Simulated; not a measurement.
# Co3Ge2: energy against volume

Aim, for Co3Ge2: follow energy and moments against volume.

Computed with an electronic-structure code (DFT r2SCAN, scalar-relativistic, plane waves, PAW, unless a step's input says otherwise).

2 further runs of the same task are left out: 2 that didn't finish. Runs told in other sessions of the task aren't counted.

### Step 1. The structure to begin with

Symmetry: P-6m2, No. 187, hexagonal system. The conventional cell has a = 3.902 Å, b = 3.902 Å, c = 4.840 Å, α = 90.00°, β = 90.00°, γ = 120.00°. Co (site symmetry 3m) is surrounded by 5 Co at 2.35 to 2.58 Å and 6 Ge at 2.54 to 2.58 Å. Co (site symmetry -6m2) has 5 Ge at 2.25 to 2.42 Å and 6 Co at 2.58 Å in its first shell of neighbours. Ge (site symmetry -6m2) is surrounded by 8 Co at 2.42 to 2.54 Å. Ge (site symmetry -6m2) has 9 Co at 2.25 to 2.58 Å in its first shell of neighbours.

Coordinates:

```cif
data_structure
_symmetry_space_group_name_H-M 'P 1'
_symmetry_Int_Tables_number 1
_cell_length_a 3.9024
_cell_length_b 3.9024
_cell_length_c 4.8403
_cell_angle_alpha 90.000
_cell_angle_beta 90.000
_cell_angle_gamma 120.000
_cell_volume 63.84
loop_
_atom_site_label
_atom_site_type_symbol
_atom_site_fract_x
_atom_site_fract_y
_atom_site_fract_z
_atom_site_occupancy
Co1 Co 0.66667 0.33333 0.24227 1
Co2 Co 0.66667 0.33333 0.75773 1
Co3 Co 0.00000 0.00000 0.50000 1
Ge1 Ge 0.00000 0.00000 0.00000 1
Ge2 Ge 0.33333 0.66667 0.50000 1
```

The structure comes from the Materials Project (structure only); it is used as listed.

### Step 2. The base run, which the others are set against

Input file input.yaml:

```yaml
crystal:
  lattice:
    - [3.9024008337, 0.0, 0.0]
    - [-1.9512004168, 3.3795782577, 0.0]
    - [0.0, 0.0, 4.84032033]
  atoms:
    - { symbol: Co, position: [0.66666667, 0.33333333, 0.24226979], spin: 1.53 }
    - { symbol: Co, position: [0.66666667, 0.33333333, 0.75773021], spin: 1.53 }
    - { symbol: Co, position: [0.0, 0.0, 0.5], spin: 0.73 }
    - { symbol: Ge, position: [0.0, 0.0, 0.0] }
    - { symbol: Ge, position: [0.33333333, 0.66666667, 0.5] }
basis:
  ecutwfc: 500
kpoints:
  mp_grid: { grid: [12, 12, 8] }
hamiltonian:
  xc: r2scan
scf:
  occupations: { method: gaussian, width: 0.1 }
output:
  forces: true
  stress: true
  eigenvalues: true
  populations: true
  write_density: true
  write_potential: true
  elf: true
  volumetric_format: npy
magnetization:
  spin_polarized: true
```


### Step 3. V/V0 = 0.8, start: ferromagnetic

Input file input.yaml:

```yaml
crystal:
  lattice:
    - [3.6226680268, 0.0, 0.0]
    - [-1.8113340134, 3.1373225407, 0.0]
    - [0.0, 0.0, 4.493355359]
  atoms:
    - { symbol: Co, position: [0.6666666667, 0.3333333333, 0.24226979], spin: 3.0 }
    - { symbol: Co, position: [0.6666666667, 0.3333333333, 0.75773021], spin: 3.0 }
    - { symbol: Co, position: [0.0, 0.0, 0.5], spin: 3.0 }
    - { symbol: Ge, position: [0.0, 0.0, 0.0] }
    - { symbol: Ge, position: [0.3333333333, 0.6666666667, 0.5] }
basis:
  ecutwfc: 500
kpoints:
  mp_grid: { grid: [12, 12, 8] }
hamiltonian:
  xc: r2scan
scf:
  occupations: { method: gaussian, width: 0.1 }
  lower_state_search: "off"
output:
  forces: true
  stress: true
  eigenvalues: true
  populations: true
magnetization:
  spin_polarized: true
```

Launch:

```
dft run input.yaml --threads 1 --pin off --max-ram 2560MiB --backend cpu --events-out ev --progress --plain --runs-dir out
```

Log:

```text
Warning: RAYON_NUM_THREADS=1 ignored (pool sized by the plan → 1); use --threads N
Engine: dft, x86_64-unknown-linux-gnu
Pseudopotentials: kind: paw
Pseudopotential: Co, paw, valence charge 17, recommended cutoff 500 eV (meta_gga), Co.paw
Pseudopotential: Ge, paw, valence charge 14, recommended cutoff 500 eV (meta_gga), Ge.paw
Functional definition: r2SCAN
  parameter k0 = 0.174
  parameter k1 = 0.065
  parameter a1 = 4.9479
  exchange = r2scan_x(k0 = k0, k1 = k1, a1 = a1)
  correlation = r2scan_c
Crystal: 5 atoms, lattice volume = 51.069 Å³
Basis set: ecut = 500 eV, 1301 PW (Γ), exchange–correlation on 108×108×144 points (64 copies of the dense FFT grid, shifted against one another)
Bands: 53, of which v1, the nominal top of the filled ones, is band 40 counted from 1 (39 counted from 0)
Symmetry: 12 space group operations
Space group: P-6m2 (ITA 187), of the structure as read, at distance tolerance 3.7e-5 Å
Magnetic group: BNS 187.209 (UNI 1439), of the structure as read, at distance tolerance 3.7e-5 Å
k-points: 95 of 1152 (time reversal used)
Non-local potential: Co, projectors of the file, l = 0: 3, l = 1: 2, l = 2: 3, l = 3: 1
Non-local potential: Ge, projectors of the file, l = 0: 2, l = 1: 2, l = 2: 3, l = 3: 1
PAW form: soft (Blöchl's): semilocal exchange-correlation on the pseudo side does not see the compensation charge
PAW frozen core: Co, regenerated for the run's functional (the file was generated under x = pbe(κ = 0.804, μ = 0.2195149727645171), c = pbe(β = 0.06672455060314922))
PAW frozen core: Ge, regenerated for the run's functional (the file was generated under x = pbe(κ = 0.804, μ = 0.2195149727645171), c = pbe(β = 0.06672455060314922))
PAW one-centre angular grid: Co, 590 points (default); XC on 160 Gauss nodes
PAW one-centre angular grid: Ge, 590 points (default); XC on 160 Gauss nodes
Initial density: superposition of atomic densities (chi_scale 0.1, normalization cell)
Starting moments: Σ|m| = 9 μB on 3 of 5 sites
Initial wavefunctions: pseudopotential atomic-orbital guess
Functional: x = r2scan, c = r2scan; τ floored in thin density (d = 2e-4 eV/Å³)
SCF iter   1: F=-23993.819762 eV  HF=-23996.202359 eV  |F-HF|=2.38e0  |Δ(HF+E_count)|=         —  Δρ=1.79e-1 (↑1.13e-1 ↓1.79e-1)  dr2=6.17e0  dr2_τ=1.95e-1  dr2_m=9.44e0  M=4.116 μB ∫|m|=4.883 μB  β_m=0.30  ethr=3.10e-3  ⟨swp⟩=6.5  Hψ=38321  notcnv=0  defer=56
preconditioner: auto → Kerker (q_TF=auto, 2.934 Å⁻¹)  [metal: Δε(μ)=0.005 eV  Ē_g=19.813 eV  σ=0.100 eV  W_gap=0.03  n_scr=22 (ndim 8)  ℏωp=38.5 eV  f_vac=0.000  D(μ)=4.94/eV (n_scr^D=58)]
spin=Collinear: Kerker preconditioning applied to the charge; magnetization (m = ρ↑ − ρ↓) channel mixes plain (no charge-response kernel on spin).
SCF iter   2: F=-23996.546842 eV  HF=-23996.034598 eV  |F-HF|=5.12e-1  |Δ(HF+E_count)|=   1.68e-1  Δρ=1.45e-1 (↑1.34e-1 ↓1.45e-1)  dr2=2.25e0  dr2_τ=3.22e-1  dr2_m=8.72e0  M=4.187 μB ∫|m|=4.994 μB  β_m=0.58  ethr=3.10e-3  ⟨swp⟩=2.7  Hψ=15926  notcnv=0  defer=1131
Mixer restart at iter 2: flushing history
spin-set hold released at iteration 2 (the charge has settled, or the pull on large starting moments outlasts its swing): the magnetisation degrees of freedom join the quasi-Newton model from the next iteration; the mixer history was flushed
SCF iter   3: F=-23996.522855 eV  HF=-23997.111162 eV  |F-HF|=5.88e-1  |Δ(HF+E_count)|=    1.08e0  Δρ=8.77e-2 (↑6.70e-2 ↓8.77e-2)  dr2=2.31e0  dr2_τ=8.41e-2  dr2_m=2.51e0  M=3.831 μB ∫|m|=4.719 μB  β_m=0.95  ethr=2.85e-3  ⟨swp⟩=2.1  Hψ=11377  notcnv=0  defer=1131  κ⁻¹=1.0e0(r=1)
SCF iter   4: F=-23997.071377 eV  HF=-23997.294035 eV  |F-HF|=2.23e-1  |Δ(HF+E_count)|=   1.83e-1  Δρ=4.57e-2 (↑2.33e-2 ↓4.57e-2)  dr2=1.61e0  dr2_τ=5.94e-3  dr2_m=2.66e-1  M=3.333 μB ∫|m|=4.286 μB  β_m=1.20  ethr=2.85e-3  ⟨swp⟩=2.1  Hψ=13153  notcnv=0  defer=1145  κ⁻¹=6.7e-1(r=2)
SCF iter   5: F=-23997.755532 eV  HF=-23997.663348 eV  |F-HF|=9.22e-2  |Δ(HF+E_count)|=   3.69e-1  Δρ=1.96e-2 (↑1.72e-2 ↓1.96e-2)  dr2=7.31e-1  dr2_τ=1.12e-3  dr2_m=7.63e-2  M=3.025 μB ∫|m|=3.922 μB  β_m=1.20  ethr=2.04e-3  ⟨swp⟩=2.0  Hψ=11616  notcnv=0  defer=1151  κ⁻¹=8.1e-3(r=3)
SCF iter   6: F=-23998.166027 eV  HF=-23998.194401 eV  |F-HF|=2.84e-2  |Δ(HF+E_count)|=   5.31e-1  Δρ=1.39e-2 (↑1.39e-2 ↓8.26e-3)  dr2=1.58e-1  dr2_τ=1.88e-3  dr2_m=8.94e-3  M=2.068 μB ∫|m|=2.568 μB  β_m=1.20  ethr=9.25e-4  ⟨swp⟩=2.8  Hψ=19999  notcnv=0  defer=1165  κ⁻¹=1.2e-3(r=4)
SCF iter   7: F=-23998.233907 eV  HF=-23998.218916 eV  |F-HF|=1.50e-2  |Δ(HF+E_count)|=   2.45e-2  Δρ=6.75e-3 (↑6.75e-3 ↓5.94e-3)  dr2=5.61e-2  dr2_τ=8.14e-4  dr2_m=1.77e-3  M=2.067 μB ∫|m|=2.538 μB  β_m=1.20  ethr=2.00e-4  ⟨swp⟩=2.0  Hψ=12619  notcnv=0  defer=1157  κ⁻¹=9.2e-4(r=5)
SCF iter   8: F=-23998.246817 eV  HF=-23998.244353 eV  |F-HF|=2.46e-3  |Δ(HF+E_count)|=   2.54e-2  Δρ=5.25e-3 (↑4.20e-3 ↓5.25e-3)  dr2=2.82e-2  dr2_τ=2.34e-4  dr2_m=2.29e-3  M=1.970 μB ∫|m|=2.377 μB  β_m=1.20  ethr=7.10e-5  ⟨swp⟩=2.0  Hψ=13683  notcnv=0  defer=1157  κ⁻¹=2.6e-4(r=6)
SCF iter   9: F=-23998.250642 eV  HF=-23998.254664 eV  |F-HF|=4.02e-3  |Δ(HF+E_count)|=   1.03e-2  Δρ=3.27e-3 (↑3.27e-3 ↓2.04e-3)  dr2=8.70e-3  dr2_τ=8.16e-5  dr2_m=6.47e-4  M=1.957 μB ∫|m|=2.364 μB  β_m=1.20  ethr=3.57e-5  ⟨swp⟩=2.0  Hψ=18548  notcnv=0  defer=1157  κ⁻¹=5.2e-5(r=7)
SCF iter  10: F=-23998.252053 eV  HF=-23998.252688 eV  |F-HF|=6.35e-4  |Δ(HF+E_count)|=   1.98e-3  Δρ=3.07e-3 (↑1.77e-3 ↓3.07e-3)  dr2=6.81e-3  dr2_τ=4.01e-5  dr2_m=5.26e-4  M=1.956 μB ∫|m|=2.366 μB  β_m=1.20  ethr=1.10e-5  ⟨swp⟩=2.0  Hψ=14292  notcnv=0  defer=1157  κ⁻¹=4.7e-5(r=8)
SCF iter  11: F=-23998.255727 eV  HF=-23998.255089 eV  |F-HF|=6.38e-4  |Δ(HF+E_count)|=   2.40e-3  Δρ=1.79e-3 (↑1.02e-3 ↓1.79e-3)  dr2=1.86e-3  dr2_τ=1.72e-5  dr2_m=2.77e-4  M=1.949 μB ∫|m|=2.354 μB  β_m=1.20  ethr=8.61e-6  ⟨swp⟩=2.0  Hψ=17271  notcnv=0  defer=1157  κ⁻¹=1.6e-5(r=8)
SCF iter  12: F=-23998.256479 eV  HF=-23998.256103 eV  |F-HF|=3.76e-4  |Δ(HF+E_count)|=   1.01e-3  Δρ=8.06e-4 (↑7.67e-4 ↓8.06e-4)  dr2=6.46e-4  dr2_τ=8.42e-6  dr2_m=2.48e-5  M=1.945 μB ∫|m|=2.346 μB  β_m=1.20  ethr=2.35e-6  ⟨swp⟩=2.3  Hψ=17036  notcnv=0  defer=1157  κ⁻¹=1.2e-5(r=8)
SCF iter  13: F=-23998.256757 eV  HF=-23998.256692 eV  |F-HF|=6.50e-5  |Δ(HF+E_count)|=   5.89e-4  Δρ=3.72e-4 (↑3.72e-4 ↓2.55e-4)  dr2=1.31e-4  dr2_τ=9.52e-7  dr2_m=4.32e-6  M=1.954 μB ∫|m|=2.360 μB  β_m=1.20  ethr=8.18e-7  ⟨swp⟩=2.0  Hψ=14772  notcnv=0  defer=1157  κ⁻¹=5.6e-6(r=8)
SCF iter  14: F=-23998.256829 eV  HF=-23998.256786 eV  |F-HF|=4.32e-5  |Δ(HF+E_count)|=   9.39e-5  Δρ=1.57e-4 (↑1.12e-4 ↓1.57e-4)  dr2=9.21e-6  dr2_τ=2.45e-7  dr2_m=3.54e-6  M=1.960 μB ∫|m|=2.369 μB  β_m=1.20  ethr=1.66e-7  ⟨swp⟩=2.0  Hψ=15042  notcnv=0  defer=1157  κ⁻¹=4.2e-5(r=8)
SCF iter  15: F=-23998.256840 eV  HF=-23998.256822 eV  |F-HF|=1.81e-5  |Δ(HF+E_count)|=   3.62e-5  Δρ=1.09e-4 (↑7.29e-5 ↓1.09e-4)  dr2=7.17e-6  dr2_τ=1.29e-7  dr2_m=1.15e-6  M=1.963 μB ∫|m|=2.373 μB  β_m=1.20  ethr=1.17e-8  ⟨swp⟩=2.0  Hψ=16727  notcnv=0  defer=1160  κ⁻¹=2.6e-5(r=8)
SCF iter  16: F=-23998.256854 eV  HF=-23998.256848 eV  |F-HF|=5.99e-6  |Δ(HF+E_count)|=   2.54e-5  Δρ=5.03e-5 (↑5.03e-5 ↓5.03e-5)  dr2=1.12e-6  dr2_τ=1.37e-8  dr2_m=5.93e-7  M=1.966 μB ∫|m|=2.378 μB  β_m=1.20  ethr=9.07e-9  ⟨swp⟩=2.0  Hψ=16152  notcnv=0  defer=1160  κ⁻¹=9.3e-6(r=8)
SCF iter  17: F=-23998.256856 eV  HF=-23998.256854 eV  |F-HF|=2.47e-6  |Δ(HF+E_count)|=   5.95e-6  Δρ=3.96e-5 (↑2.91e-5 ↓3.96e-5)  dr2=3.33e-7  dr2_τ=1.37e-8  dr2_m=2.67e-7  M=1.967 μB ∫|m|=2.380 μB  β_m=1.20  ethr=1.41e-9  ⟨swp⟩=2.1  Hψ=16271  notcnv=0  defer=1160  κ⁻¹=1.8e-5(r=8)
SCF iter  18: F=-23998.256858 eV  HF=-23998.256857 eV  |F-HF|=8.54e-7  |Δ(HF+E_count)|=   3.31e-6  Δρ=2.19e-5 (↑1.96e-5 ↓2.19e-5)  dr2=1.22e-7  dr2_τ=4.43e-9  dr2_m=1.10e-7  M=1.969 μB ∫|m|=2.382 μB  β_m=1.20  ethr=4.21e-10  ⟨swp⟩=2.7  Hψ=17336  notcnv=0  defer=1160  κ⁻¹=6.6e-6(r=8)
SCF iter  19: F=-23998.256858 eV  HF=-23998.256858 eV  |F-HF|=2.98e-7  |Δ(HF+E_count)|=   1.25e-6  Δρ=1.57e-5 (↑1.19e-5 ↓1.57e-5)  dr2=8.46e-8  dr2_τ=2.39e-9  dr2_m=2.73e-8  M=1.969 μB ∫|m|=2.383 μB  β_m=1.20  ethr=1.27e-10  ⟨swp⟩=11.7  Hψ=51716  notcnv=0  κ⁻¹=5.6e-6(r=8)
SCF iter  20: F=-23998.256859 eV  HF=-23998.256858 eV  |F-HF|=1.79e-7  |Δ(HF+E_count)|=   2.37e-7  Δρ=1.21e-5 (↑1.05e-5 ↓1.21e-5)  dr2=5.80e-8  dr2_τ=1.89e-9  dr2_m=1.36e-8  M=1.970 μB ∫|m|=2.383 μB  β_m=1.20  ethr=1.07e-10  ⟨swp⟩=4.2  Hψ=29033  notcnv=0  κ⁻¹=3.0e-6(r=8)
SCF iter  21: F=-23998.256859 eV  HF=-23998.256859 eV  |F-HF|=1.91e-8  |Δ(HF+E_count)|=   2.78e-7  Δρ=4.95e-6 (↑4.29e-6 ↓4.95e-6)  dr2=1.80e-8  dr2_τ=1.94e-10  dr2_m=2.79e-9  M=1.970 μB ∫|m|=2.384 μB  ethr=7.34e-11  ⟨swp⟩=5.2  Hψ=36798  notcnv=0
SCF 1 converged in 21 iterations: F = -23998.256859 eV  dr2 = 1.80e-8
this state was not tested for a lower state beside it, because the mixer in use, unlike msr1, does not test its closes by its own steps (another_mixer; see scf.mixing.algorithm and scf.lower_state_search)
SCF converged after 21 iterations
Magnetization: 1.9700 μB (40.4850 up, 38.5150 down)
Absolute magnetization: 2.3849 μB (∫|ρ↑−ρ↓|, with the PAW one-centre terms)
Spin contamination: 0.0712 ħ² per cell (⟨S²⟩ above its minimum at these occupations)
Per-site moments (μB) at R_I (Å): [(0.8530792231493638, 0.8980985138567515), (0.8530792231493644, 0.8980985138567515), (0.4278934924090183, 0.8627636986906361), (-0.02105879045876088, 0.92675454279375), (-0.02007379338222557, 0.8627636986906361)]
Free energy (F): -23998.256859 eV
Harris-Foulkes:  -23998.256859 eV  (|F-HF|=1.91e-8)
Internal energy: -23998.244939 eV  (E = F + TS)
E sigma→0 (E₀):  -23998.250899 eV
Entropy (-TS):   -0.011920 eV (-2.384 meV/atom)
Fermi energy:    20.950919 eV
--- Per-component energies (eV) ---
  E_band       = -673.067301
  E_kinetic    = 1628.446463
  E_local      = -12486.774050  (includes V_loc(G=0)·N_el)
  E_nonlocal   = 2231.918838
  E_hartree    = 5478.245529
  E_xc         = -625.712902
  E_vxc        = -847.921656  (∫ρ·V_xc dr)
  E_paw        = -8658.549458  (= ΣΔE_a)
  E_vpaw       = -2208.621495  (= ΣTr[D̂ρ^β])
  E_aug_tail   = 0.000119  (compensation charges beyond the density's cutoff)
  E_vtau       = 53.401166  (kinetic-family band-sum trace: ∫τ·v_τ [+ j·A + Jᵃ·Aᵃ] dr)
  E_ewald      = -11562.762327
  E_core_change = -3.057150  (= ΣΔE_core)
  E_smearing   = -0.011920  (= −TS)
  E_closure    = 0.000000  (closes the sum)
  Σ components = -23998.256859   (vs F -23998.256859, Δ=0.00e0)
--- Forces (eV/Å), atoms counted from 1 ---
  atom   1  Co     0.00000000     0.00000000    -0.31886646
  atom   2  Co     0.00000000    -0.00000000     0.31886646
  atom   3  Co     0.00000000    -0.00000000     0.00000000
  atom   4  Ge    -0.00000000     0.00000000     0.00000000
  atom   5  Ge     0.00000000    -0.00000000     0.00000000
  max |Σ_I F_I| component: 2.50e-16 eV/Å
--- Stress (GPa, compression-positive) ---
       66.893310       0.000000       0.000000
        0.000000      66.893310       0.000000
        0.000000       0.000000      63.370398
  P = ⅓ Tr σ = 65.7190 GPa (657.190 kbar)
--- Band table (eV; the first three rows and the last of 190) ---
  k-point 0 ↑: bands = ["-78.3216", "-78.2473", "-77.9698", "-40.7436", "-40.2404", "-40.0826", "-40.0826", "-39.9680", "-39.9680", "-39.8844", "-39.8639", "-39.8639", "-4.5056", "-4.4722", "-4.4722", "-4.4293", "-4.4293", "-4.2615", "-4.2080", "-4.2080", "-4.1960", "-4.1960", "6.1782", "12.1859", "13.8455", "14.7330", "14.7330", "16.3435", "16.8244", "16.8244", "16.9713", "16.9713", "18.2199", "18.2199", "19.5122", "19.5122", "20.2462", "20.2469", "20.2469", "22.1061", "24.1060", "24.1060", "25.7597", "26.2133", "26.2133", "26.8686", "29.0118", "29.0118", "30.0594", "32.5449", "32.5449", "34.1348", "34.8583"]
  k-point 1 ↑: bands = ["-78.3190", "-78.2500", "-77.9697", "-40.7261", "-40.2579", "-40.0798", "-40.0798", "-39.9728", "-39.9728", "-39.8851", "-39.8620", "-39.8620", "-4.5052", "-4.4714", "-4.4714", "-4.4298", "-4.4298", "-4.2581", "-4.2088", "-4.2088", "-4.1952", "-4.1952", "6.2981", "11.4974", "14.3921", "14.7762", "14.7762", "16.4773", "16.6483", "16.6483", "17.1348", "17.1348", "18.1309", "18.1309", "19.5697", "19.5697", "20.1561", "20.1993", "20.1993", "22.2411", "24.2723", "24.2723", "25.8102", "26.2487", "26.2487", "26.6610", "28.8073", "28.8073", "30.2046", "31.7570", "31.7570", "33.8769", "35.1398"]
  k-point 2 ↑: bands = ["-78.3118", "-78.2574", "-77.9695", "-40.6771", "-40.3071", "-40.0718", "-40.0718", "-39.9848", "-39.9848", "-39.8867", "-39.8579", "-39.8579", "-4.5044", "-4.4695", "-4.4695", "-4.4312", "-4.4312", "-4.2500", "-4.2100", "-4.2100", "-4.1938", "-4.1938", "6.6511", "10.3560", "14.8951", "14.8951", "15.1084", "16.4036", "16.4036", "16.8503", "17.3393", "17.3393", "17.9457", "17.9457", "19.6800", "19.6800", "19.8568", "20.0810", "20.0810", "22.6129", "24.7231", "24.7231", "25.8620", "26.3413", "26.3413", "26.4757", "28.3864", "28.3864", "30.3634", "30.4422", "30.4422", "33.3030", "34.8717"]
  k-point 94 ↓: bands = ["-77.2774", "-76.9282", "-76.9029", "-39.3014", "-39.2906", "-39.1818", "-38.9985", "-38.8259", "-38.7786", "-38.7610", "-38.7507", "-38.7263", "-4.4886", "-4.4834", "-4.4787", "-4.4644", "-4.4482", "-4.2321", "-4.2264", "-4.2220", "-4.1990", "-4.1970", "10.3715", "11.1685", "13.4324", "14.2985", "14.6903", "15.2601", "16.5161", "18.0181", "18.1846", "18.2607", "18.4958", "18.8471", "19.4257", "19.6513", "19.7792", "20.4610", "20.5023", "20.9746", "21.5122", "21.6903", "22.7944", "28.5920", "30.0117", "31.2936", "32.0485", "32.3245", "33.3155", "34.0101", "34.0104", "34.3575", "34.3726"]
--- Löwdin populations: 5 sites ---
  site symbol       q [e]    m [muB]
     0     Co     16.5777     0.8557
     1     Co     16.5777     0.8557
     2     Co     16.7129     0.4235
     3     Ge     14.3366    -0.0451
     4     Ge     14.2686    -0.0567
  spilling = 0.006664 (of n_electrons = 79.000000)
```

It took 2.3 min on 1 thread of Oxide Virtual Turin-like (Zen 5), shared host; peak memory 0.8 GiB.

This run gives -4799.6502 eV/atom at zero smearing, pressure 65.72 GPa, largest force 0.319 eV/Å and no gap on the mesh. Site moments in spheres: Co +0.85 (×2), Co +0.43 μB; cell moment 1.97 μB. The log warns that the state wasn't tested for a lower one.

[end of part 1 of 4]
